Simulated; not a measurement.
# Y2C: response to strain

Aim: deform Y2C (equal xy, yz and zx engineering shear strains of +2 %) and compute stress, forces and field gradients with LAPW, PAW and all-electron datasets made for the crystal.

Method: DFT PBEsol, scalar-relativistic.

## (1) The starting structure

It takes space group R-3m (No. 166, trigonal). The conventional cell has a = 3.625 Å, b = 3.625 Å, c = 17.964 Å, α = 90.00°, β = 90.00°, γ = 120.00°. Y (site symmetry 3m) has 3 C at 2.49 Å in its first shell of neighbours. C (site symmetry -3m) has 6 Y at 2.49 Å in its first shell of neighbours.

Structure file:

```cif
data_structure
_symmetry_space_group_name_H-M 'R-3m:H'
_symmetry_Int_Tables_number 166
_cell_length_a 3.6248
_cell_length_b 3.6248
_cell_length_c 17.9640
_cell_angle_alpha 90.000
_cell_angle_beta 90.000
_cell_angle_gamma 120.000
_cell_volume 204.41
loop_
_atom_site_label
_atom_site_type_symbol
_atom_site_symmetry_multiplicity
_atom_site_Wyckoff_symbol
_atom_site_fract_x
_atom_site_fract_y
_atom_site_fract_z
_atom_site_occupancy
Y1 Y 6 c 0.00000 0.00000 0.25793 1
C1 C 3 a 0.00000 0.00000 0.00000 1
```

The file gives the conventional cell by its symmetry; the runs use the cell typed in the input.

Atoms are numbered in the order of the input: Y1, Y2, C3.

## (2) The deformed structure

Space group R-3m before, P-1 after.

## (3) Full-potential LAPW

input.yaml reads:

```yaml
crystal:
  lattice:
    - [1.8827632442, 1.1244049267, 6.0165881997]
    - [-1.7420752296, 1.0881565419, 5.980339815]
    - [0.0389519853, -2.0329214686, 5.9670719853]
  atoms:
    - { symbol: "Y", position: [0.25793, 0.25793, 0.25793] }
    - { symbol: "Y", position: [0.74207, 0.74207, 0.74207] }
    - { symbol: C, position: [0.0, 0.0, 0.0] }
kpoints:
  mp_grid: { grid: [11, 11, 11] }
  band_path:
    path:
      - [0.0, 0.0, 0.0]
      - [-0.5, -0.5, -0.5]
      - [0.5, 0.0, 0.0]
      - [0.0, 0.0, 0.0]
      - [0.0, 0.0, 0.5]
      - [0.0, -0.5, 0.0]
      - [0.0, 0.0, 0.0]
      - [0.5, 0.0, 0.5]
      - [-0.5, -0.5, 0.0]
    npoints: 5
scf:
  occupations: { method: fermi_dirac, width: 0.05 }
hamiltonian:
  xc: pbesol
  pseudopotentials: { kind: all_electron, lapw: { basis_error: 0.001 } }
output:
  forces: true
  stress: true
  eigenvalues: true
```

Run with:

```
$ dft run input.yaml --threads 1 --pin off --max-ram 4096MiB --backend cpu --events-out ev --progress --plain --runs-dir out
```

Log, cut to the lines that bear on the results:

```text
LAPW: plane waves up to 7.712 Å⁻¹, error target 1.0e-3 eV per atom; small_component_spin mean_spin; C in spheres of 1.115 Å, 6 of its electrons in bands, Dirac shells []; Y in spheres of 1.355 Å, 29 of its electrons in bands, Dirac shells []
[...]
Pseudopotentials: kind: all_electron
Pseudopotential: Y, LAPW, valence charge 29, Koelling and Harmon's equation, gaussian nucleus
Pseudopotential: C, LAPW, valence charge 6, Koelling and Harmon's equation, gaussian nucleus
Functional definition: PBEsol
[...]
Crystal: 3 atoms, lattice volume = 68.118 Å³
Basis set: ecut = 226.62730716759754 eV, 535 PW (Γ), FFT grids on a1−a2, a2−a3, a3, exchange–correlation at level 2
Bands: 39, of which v1, the nominal top of the filled ones, is band 32 counted from 1 (31 counted from 0)
Symmetry: 2 space group operations
Space group: P-1 (ITA 2), of the structure as read, at distance tolerance 4.1e-5 Å
k-points: 666 of 1331
[...]
SCF iter   1: F=—  HF=-185169.135850 eV  |F-HF|=—  |Δ(HF+E_count)|=         —  Δρ=8.42e-2  dr2=1.58e1  ethr=2.46e-2  ⟨swp⟩=2.0  Hψ=146223  notcnv=0
[...]
the basis was enlarged: its passes take 628.4 KiB over the memory plan, 1 of 1 planned eigensolver slots
[...]
SCF iter  11: F=-185165.036125 eV  HF=-185165.036125 eV  |F-HF|=8.35e-9  |Δ(HF+E_count)|=   7.31e-9  Δρ=3.34e-6  dr2=1.25e-8  ethr=3.67e-10  ⟨swp⟩=2.1  Hψ=80340  notcnv=0
[...]
NSCF: frozen V_eff on 41 k-points
SCF converged after 11 iterations
Free energy (F): -185165.036125 eV
[...]
E sigma→0 (E₀):  -185165.023439 eV
Entropy (-TS):   -0.025371 eV (-8.457 meV/atom)
Fermi energy:    10.997986 eV
[...]
--- Forces (eV/Å), atoms counted from 1 ---
  atom   1  Y      0.11709764     0.10200529     0.52703300
  atom   2  Y     -0.11709764    -0.10200529    -0.52703300
  atom   3  C      0.00000000     0.00000000     0.00000000
[...]
--- Stress (GPa, compression-positive) ---
       -3.480666      -0.964213      -0.948230
       -0.964213      -3.407176      -0.910520
       -0.948230      -0.910520      -1.337201
  P = ⅓ Tr σ = -2.7417 GPa (-27.417 kbar)
--- Band table (eV; the first three rows and the last of 666) ---
[...]
```

Run time: 2.5 min. Hardware: 1 thread of Intel Xeon 6975P-C (Granite Rapids), shared host; peak memory 2.3 GiB.

This run gives: pressure -2.74 GPa; no gap; largest force 0.549 eV/Å.

## (4) Frozen-core PAW

input.yaml reads:

```yaml
crystal:
  lattice:
    - [1.8827632442, 1.1244049267, 6.0165881997]
    - [-1.7420752296, 1.0881565419, 5.980339815]
    - [0.0389519853, -2.0329214686, 5.9670719853]
  atoms:
    - { symbol: "Y", position: [0.25793, 0.25793, 0.25793] }
    - { symbol: "Y", position: [0.74207, 0.74207, 0.74207] }
    - { symbol: C, position: [0.0, 0.0, 0.0] }
kpoints:
  mp_grid: { grid: [11, 11, 11] }
scf:
  occupations: { method: fermi_dirac, width: 0.05 }
hamiltonian:
  xc: pbesol
  pseudopotentials: { kind: paw }
output:
  forces: true
  stress: true
  eigenvalues: true
  efg: { contact_densities: true }
```

Run with:

```
$ dft run input.yaml --threads 1 --pin off --max-ram 4096MiB --backend cpu --events-out ev --progress --plain --runs-dir out
```

Log, cut to the lines that bear on the results:

```text
[...]
Y: output.efg is read without spin–orbit coupling, which moves field gradients at and beside such atoms by some per cent and up to a factor of two; PAW files take it under magnetization.noncollinear and magnetization.spin_orbit
[...]
Pseudopotentials: kind: paw
Pseudopotential: Y, paw, valence charge 11, recommended cutoff 420 eV (normal)
Pseudopotential: C, paw, valence charge 4, recommended cutoff 420 eV (normal)
[... 1 set-up line as earlier in the session ...]
[...]
Crystal: 3 atoms, lattice volume = 68.118 Å³
Basis set: ecut = 420 eV, 1317 PW (Γ), FFT grids on a1−a2, a2−a3, a3, exchange–correlation on 50×50×90 points (8 copies of the dense FFT grid, shifted against one another)
Bands: 17, of which v1, the nominal top of the filled ones, is band 13 counted from 1 (12 counted from 0)
[... 1 set-up line as earlier in the session ...]
[...]
       -3.488446      -0.964431      -0.948258
       -0.964431      -3.415384      -0.910675
       -0.948258      -0.910675      -1.348615
  P = ⅓ Tr σ = -2.7508 GPa (-27.508 kbar)
--- PAW observables at the nuclei: V_zz in 10²¹ V/m², potentials from the cell's mean, atoms counted from 1 ---
  atom   1  Y  V_zz =    +1.898273   η = 0.7835   by run symmetry: allowed
            electrostatic potential = -5715.544720 V   contact ρ = 443156.396052 e/Å³
  atom   2  Y  V_zz =    +1.898273   η = 0.7835   by run symmetry: allowed
            electrostatic potential = -5715.544720 V   contact ρ = 443156.396052 e/Å³
  atom   3  C  V_zz =    +0.826776   η = 0.4117   by run symmetry: allowed
            electrostatic potential = -417.999572 V   contact ρ = 862.730011 e/Å³
--- Band table (eV; the first three rows and the last of 666) ---
  k-point 0: bands = ["-32.3063", "-32.2321", "-12.7015", "-12.1865", "-12.1508", "-12.1005", "-12.0906", "-12.0698", "0.4733", "6.2668", "7.6911", "8.2718", "8.3752", "11.5634", "11.7746", "11.8854", "13.3513"]
[...]
```

Run time: 17 s. Hardware: 1 thread of Intel Xeon 6975P-C (Granite Rapids), shared host; peak memory 0.91 GiB.

In short: pressure -2.75 GPa; no gap; largest force 0.551 eV/Å; Vzz Y1 1.90 (η = 0.78), C3 0.83 (η = 0.41) (10²¹ V/m²).

## (5) All-electron PAW on datasets made for the crystal

input.yaml: that of step 4 with these lines changed.

```diff
@@ -15,3 +15,3 @@
   xc: pbesol
-  pseudopotentials: { kind: paw }
+  pseudopotentials: { kind: all_electron, datasets: crystal }
 output:
```

Run with:

```
$ dft run input.yaml --threads 1 --pin off --max-ram 4096MiB --backend cpu --events-out ev --progress --plain --runs-dir out
```

Log, cut to the lines that bear on the results:

```text
[...]
band count auto-derived: 25 (N_el = 26.0; filled up to band 13; 17 by the electrons, moments and atoms)
Y: output.efg is read without spin–orbit coupling, which moves field gradients at and beside such atoms by some per cent and up to a factor of two; PAW files take it under magnetization.noncollinear and magnetization.spin_orbit
[...]
[... 1 set-up line as earlier in the session ...]
Pseudopotential: Y, paw, valence charge 11, recommended cutoff 240 eV (normal), Koelling and Harmon's equation, gaussian nucleus
Pseudopotential: C, paw, valence charge 4, recommended cutoff 240 eV (normal), Koelling and Harmon's equation, gaussian nucleus
[... 1 set-up line as earlier in the session ...]
[...]
Crystal: 3 atoms, lattice volume = 68.118 Å³
Basis set: ecut = 240 eV, 567 PW (Γ), FFT grids on a1−a2, a2−a3, a3, exchange–correlation on 40×40×64 points (8 copies of the dense FFT grid, shifted against one another)
[...]
  atom   2  Y     -0.11710440    -0.10201307    -0.52701355
  atom   3  C      0.00000000     0.00000000     0.00000000
[...]
--- Stress (GPa, compression-positive) ---
       -3.481360      -0.964275      -0.948323
       -0.964275      -3.407884      -0.910590
       -0.948323      -0.910590      -1.337927
  P = ⅓ Tr σ = -2.7424 GPa (-27.424 kbar)
--- PAW observables at the nuclei: V_zz in 10²¹ V/m², potentials from the cell's mean, atoms counted from 1 ---
  atom   1  Y  V_zz =    +1.876320   η = 0.7870   by run symmetry: allowed
            electrostatic potential = -5713.602616 V   contact ρ = 443221.211056 e/Å³
  atom   2  Y  V_zz =    +1.876320   η = 0.7870   by run symmetry: allowed
            electrostatic potential = -5713.602616 V   contact ρ = 443221.211056 e/Å³
  atom   3  C  V_zz =    +0.825648   η = 0.4114   by run symmetry: allowed
            electrostatic potential = -417.278683 V   contact ρ = 862.875711 e/Å³
--- Band table (eV; the first three rows and the last of 666) ---
[... band rows left out ...]
[...]
```

It took 79 s on 1 thread of Intel Xeon 6975P-C (Granite Rapids), shared host; peak memory 2.1 GiB.

Result: pressure -2.74 GPa; no gap; largest force 0.549 eV/Å; Vzz Y1 1.88 (η = 0.79), C3 0.83 (η = 0.41) (10²¹ V/m²).

## (6) Side by side

Stress (GPa, compression positive):

```
          method     xx     yy     zz     yz     xz     xy
            LAPW  -3.48  -3.41  -1.34  -0.91  -0.95  -0.96
             PAW  -3.49  -3.42  -1.35  -0.91  -0.95  -0.96
crystal datasets  -3.48  -3.41  -1.34  -0.91  -0.95  -0.96
```

Forces (eV/Å):

```
atom  LAPW x  LAPW y  LAPW z   PAW x   PAW y   PAW z  crystal datasets x  crystal datasets y  crystal datasets z
  Y1   0.117   0.102   0.527   0.117   0.102   0.528               0.117               0.102               0.527
  Y2  -0.117  -0.102  -0.527  -0.117  -0.102  -0.528              -0.117              -0.102              -0.527
  C3   0.000   0.000   0.000   0.000   0.000   0.000               0.000               0.000               0.000
```

| method | pressure (GPa) | largest force (eV/Å) | Vzz Y1 (10²¹ V/m²) | Vzz C3 (10²¹ V/m²) | SCF cycles, by the record's count |
| --- | --- | --- | --- | --- | --- |
| LAPW | -2.74 | 0.549 | – | – | 11 |
| PAW | -2.75 | 0.551 | 1.90 | 0.83 | 6 |
| crystal datasets | -2.74 | 0.549 | 1.88 | 0.83 | 9 |

## (7) Outcome

| quantity | value |
| --- | --- |
| pressure | LAPW -2.74, PAW -2.75, crystal datasets -2.74 GPa |
| largest shear or deviatoric stress (LAPW) | 1.40 GPa |

The largest part of the stress beyond the pressure is 1.40 GPa in size, in the zz component; the atoms are carried along and not relaxed. No run of the undeformed cell stands beside it, so pressure and stress hold what the given cell had before the change, as far as its symmetry allows. PAW: stress within 0.02 GPa of LAPW, forces within 2 meV/Å. Crystal datasets: stress within 0.01 GPa of LAPW, forces within 1 meV/Å.
